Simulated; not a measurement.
# GdCu: how the settings move a relaxation

How sensitive is a relaxation of GdCu to its settings? A reference run comes first, then one run with altered input.

Computed with an electronic-structure code (reference: DFT, r2SCAN, all-electron LAPW, scalar-relativistic, unless a step's input says otherwise).

## (1) The system as given

Symmetry: P1, No. 1, triclinic system. The conventional cell has a = 3.502 Å, b = 3.502 Å, c = 3.502 Å, α = 90.00°, β = 90.00°, γ = 90.00°. Around Gd (site symmetry 1) lie 8 Cu at 2.92 to 3.15 Å. Cu (site symmetry 1) is surrounded by 8 Gd at 2.92 to 3.15 Å.

Cell or atoms stand a little off a more symmetric structure (Pm-3m at a tolerance of 0.3 Å), so results at this geometry aren't those of that ideal crystal.

Structure file:

```
CELL_PARAMETERS angstrom
3.50200 0.00000 0.00000
0.00000 3.50200 0.00000
0.00000 0.00000 3.50200
ATOMIC_POSITIONS crystal
Gd 0.53403 0.51423 0.53439
Cu 0.99638 0.03195 0.03237
```

## (2) Baseline

The input, input.yaml:

```yaml
crystal:
  lattice:
    - [3.502, 0.0, 0.0]
    - [0.0, 3.502, 0.0]
    - [0.0, 0.0, 3.502]
  atoms:
    - { symbol: Gd, position: [0.53402504, 0.51422811, 0.53438829], spin: 7.0 }
    - { symbol: Cu, position: [-0.00362369, 0.03194597, 0.03236631] }
magnetization:
  spin_polarized: true
kpoints:
  mp_grid: { grid: [6, 6, 6] }
scf:
  occupations: { method: fermi_dirac, width: 0.05 }
hamiltonian:
  xc: r2scan
  pseudopotentials: { kind: all_electron, lapw: { basis_error: 0.001 } }
output:
  forces: true
  stress: true
relax:
  f_tol: 0.01
  max_steps: 80
```

Run with:

```console
$ dft run input.yaml --threads 1 --pin off --max-ram 3072MiB --backend cpu --events-out ev --progress --plain --runs-dir out
```

Excerpt of the output:

```text
[...]
Basis set: ecut = 254.68690272169354 eV, 389 PW (Γ), exchange–correlation at level 3
[...]
Magnetic group: BNS 1.1 (UNI 1), of the structure as read, at distance tolerance 3.5e-5 Å
k-points: 112 of 216 (time reversal used)
[...]
SCF iter   1: F=—  HF=-351770.705959 eV  |F-HF|=—  |Δ(HF+E_count)|=         —  Δρ=2.33e-2 (↑2.33e-2 ↓2.02e-2)  dr2=1.12e0  dr2_τ=1.47e1  dr2_m=8.44e-3  M=7.257 μB ∫|m|=7.329 μB  β_m=1.00  ethr=2.12e-3  ⟨swp⟩=2.0  Hψ=50614  notcnv=0
[...]
preconditioner: auto → Kerker (q_TF=auto, 2.826 Å⁻¹)  [metal: Δε(μ)=0.001 eV  Ē_g=10.712 eV  σ=0.050 eV  W_gap=0.01  n_scr=18 (ndim 8)  ℏωp=29.4 eV  f_vac=0.000  D(μ)=2.35/eV (n_scr^D=26)]
[...]
SCF iter   2: F=—  HF=-351772.280134 eV  |F-HF|=—  |Δ(HF+E_count)|=    1.57e0  Δρ=1.58e-2 (↑1.58e-2 ↓1.35e-2)  dr2=8.65e-1  dr2_τ=3.29e0  dr2_m=1.23e-3  M=7.159 μB ∫|m|=7.197 μB  β_m=1.00  ethr=2.12e-3  ⟨swp⟩=3.0  Hψ=26171  notcnv=0  κ⁻¹=1.0e0(r=1)
[...]
relax step   1: F+E_penalty+E_count = -351770.69295496 eV  Δ(F+E_penalty+E_count) = +0.000e0 eV  max|allowed force component| = 3.457e-1 eV/Å  Δτ_max = 0.0000 Å  (15 SCF iters, dr2 threshold 2.50e-6 eV, accepted)
[...]
relax step   2: F+E_penalty+E_count = -351770.72073823 eV  Δ(F+E_penalty+E_count) = -2.778e-2 eV  max|allowed force component| = 5.528e-3 eV/Å  Δτ_max = 0.0734 Å  (8 SCF iters, dr2 threshold 7.47e-6 eV, accepted)
[...]
relax step   3: F+E_penalty+E_count = -351770.72073978 eV  Δ(F+E_penalty+E_count) = -1.544e-6 eV  max|allowed force component| = 5.319e-3 eV/Å  Δτ_max = 0.0000 Å  (5 SCF iters, accepted)
[...]
SCF iter   1: F=—  HF=-351770.720740 eV  |F-HF|=—  |Δ(HF+E_count)|=         —  Δρ=4.94e-6 (↑4.94e-6 ↓4.44e-6)  dr2=6.15e-8  dr2_τ=1.28e-9  dr2_m=1.53e-10  M=7.228 μB ∫|m|=7.277 μB  β_m=1.00  ethr=1.16e-10  ⟨swp⟩=2.0  Hψ=33252  notcnv=0
[...]
SCF iter   2: F=-351770.720740 eV  HF=-351770.720740 eV  |F-HF|=7.10e-9  |Δ(HF+E_count)|=   4.77e-9  Δρ=3.95e-6 (↑3.95e-6 ↓3.85e-6)  dr2=4.42e-8  dr2_τ=1.14e-9  dr2_m=1.28e-11  M=7.228 μB ∫|m|=7.277 μB  ethr=1.16e-10  ⟨swp⟩=2.0  Hψ=23396  notcnv=0
[...]
SCF converged after 2 iterations
[...]
Magnetization: 7.2278 μB (30.1139 up, 22.8861 down)
[...]
Free energy (F): -351770.720740 eV
[...]
E sigma→0 (E₀):  -351770.713215 eV
[...]
Fermi energy:    15.589743 eV
[...]
  P = ⅓ Tr σ = -0.6039 GPa (-6.039 kbar)
--- Relaxed structure (3 steps of the walk, 3 accepted, 0 SCFs on fresh bases) ---
[...]
```

Run time: 3.2 min. Hardware: 1 thread of AMD EPYC 9R45 (Zen 5), shared host.

## (3) Variant: dr2_threshold 1.0e-06

input.yaml: that of step 2 with these lines changed.

```diff
@@ -14,2 +14,3 @@
   occupations: { method: fermi_dirac, width: 0.05 }
+  convergence: { dr2_threshold: 1.0e-06 }
 hamiltonian:
```

Run with:

```console
$ dft run input.yaml --threads 1 --pin off --max-ram 3072MiB --backend cpu --events-out ev --progress --plain --runs-dir out
```

What it wrote, shortened:

```text
Warning: scf.convergence.dr2_threshold = 1e-6 eV is looser than this run's default, which is 1e-7 eV or tighter. The error in the forces grows as the threshold's square root, so leave the key out unless less accurate forces are enough
Warning: output.stress: scf.convergence.dr2_threshold = 1e-6 eV is looser than the 1e-7 eV advised for a printed stress on datasets or a basis made for the crystal, by an estimate of what a threshold leaves in their stress. Every solve of this run answers to scf.convergence.dr2_threshold, [...]
LAPW: plane waves up to 8.176 Å⁻¹, error target 1.0e-3 eV per atom; small_component_spin mean_spin; Cu in spheres of 1.359 Å, 19 of its electrons in bands, Dirac shells []; Gd in spheres of 1.471 Å, 34 of its electrons in bands, Dirac shells []
[...]
Pseudopotentials: kind: all_electron
Pseudopotential: Gd, LAPW, valence charge 34, Koelling and Harmon's equation, gaussian nucleus
Pseudopotential: Cu, LAPW, valence charge 19, Koelling and Harmon's equation, gaussian nucleus
Functional definition: r2SCAN
[...]
Crystal: 2 atoms, lattice volume = 42.949 Å³
Basis set: ecut = 254.68690272169354 eV, 389 PW (Γ), exchange–correlation at level 3
Bands: 36, of which v1, the nominal top of the filled ones, is band 27 counted from 1 (26 counted from 0)
Symmetry: 1 space group operations
Space group: P1 (ITA 1), of the structure as read, at distance tolerance 3.5e-5 Å
Magnetic group: BNS 1.1 (UNI 1), of the structure as read, at distance tolerance 3.5e-5 Å
k-points: 112 of 216 (time reversal used)
[...]
Starting moments: Σ|m| = 7 μB on 1 of 2 sites
[...]
spin=Collinear: Kerker preconditioning applied to the charge; magnetization (m = ρ↑ − ρ↓) channel mixes plain (no charge-response kernel on spin).
SCF iter   2: F=-351770.720740 eV  HF=-351770.720739 eV  |F-HF|=3.65e-7  |Δ(HF+E_count)|=   3.21e-7  Δρ=1.55e-5 (↑1.52e-5 ↓1.55e-5)  dr2=4.64e-7  dr2_τ=2.85e-9  dr2_m=1.22e-9  M=7.228 μB ∫|m|=7.277 μB  ethr=1.22e-9  ⟨swp⟩=2.4  Hψ=23492  notcnv=0
[...]
SCF converged after 2 iterations
Stability not checked: this state was not tested for a lower state beside it, because the mixer in use, unlike msr1, does not test its closes by its own steps (another_mixer; see scf.mixing.algorithm and scf.lower_state_search)
Magnetization: 7.2279 μB (30.1139 up, 22.8861 down)
Absolute magnetization: 7.2771 μB (∫|ρ↑−ρ↓|)
Spin contamination: 0.0177 ħ² per cell (⟨S²⟩ above its minimum at these occupations)
Per-site moments (μB) at R_I (Å): [(7.111079677263902, 1.471226287570068), (-0.012275386935826305, 1.359358119468587)]
Free energy (F): -351770.720740 eV
[...]
E sigma→0 (E₀):  -351770.713214 eV
Entropy (-TS):   -0.015051 eV (-7.525 meV/atom)
Fermi energy:    15.589745 eV
[...]
--- Forces (eV/Å), atoms counted from 1 ---
  atom   1  Gd     0.00481045     0.00532204    -0.00088532
  atom   2  Cu    -0.00487280    -0.00529248     0.00088152
[...]
--- Stress (GPa, compression-positive) ---
       -0.603857       0.000133      -0.000017
        0.000133      -0.603812      -0.000018
       -0.000017      -0.000018      -0.603769
  P = ⅓ Tr σ = -0.6038 GPa (-6.038 kbar)
--- Relaxed structure (2 steps of the walk, 2 accepted, 0 SCFs on fresh bases) ---
  F+E_penalty+E_count = -351770.72073958 eV   max|allowed force component| = 5.289e-3 eV/Å
  atoms:
    - { symbol: Gd, position: [0.514931474255848, 0.5227956504327887, 0.5334258774698685] }
    - { symbol: Cu, position: [0.015469875744151977, 0.02337842956721121, 0.03332872253013163] }
```

Run time: 2.9 min. Hardware: 1 thread of AMD EPYC 9R45 (Zen 5), shared host.

The changed convergence setting doesn't alter the result here (within 0.5 meV/atom). Cost: 27 SCF cycles against 30.

## (4) Side by side

```csv
run,ending,energy change,pressure (GPa),abs. moment (μB),force (eV/Å),cycles,time
reference,converged,0,-0.6,7.28,0.01,30,3.2 min
1: dr2_threshold 1.0e-06,converged,0.0 meV/atom,-0.6,7.28,0.01,27,2.9 min
```

**Reading.** With the changed convergence setting the energy agrees within 0.5 meV/atom. Cost: 27 SCF cycles against 30.
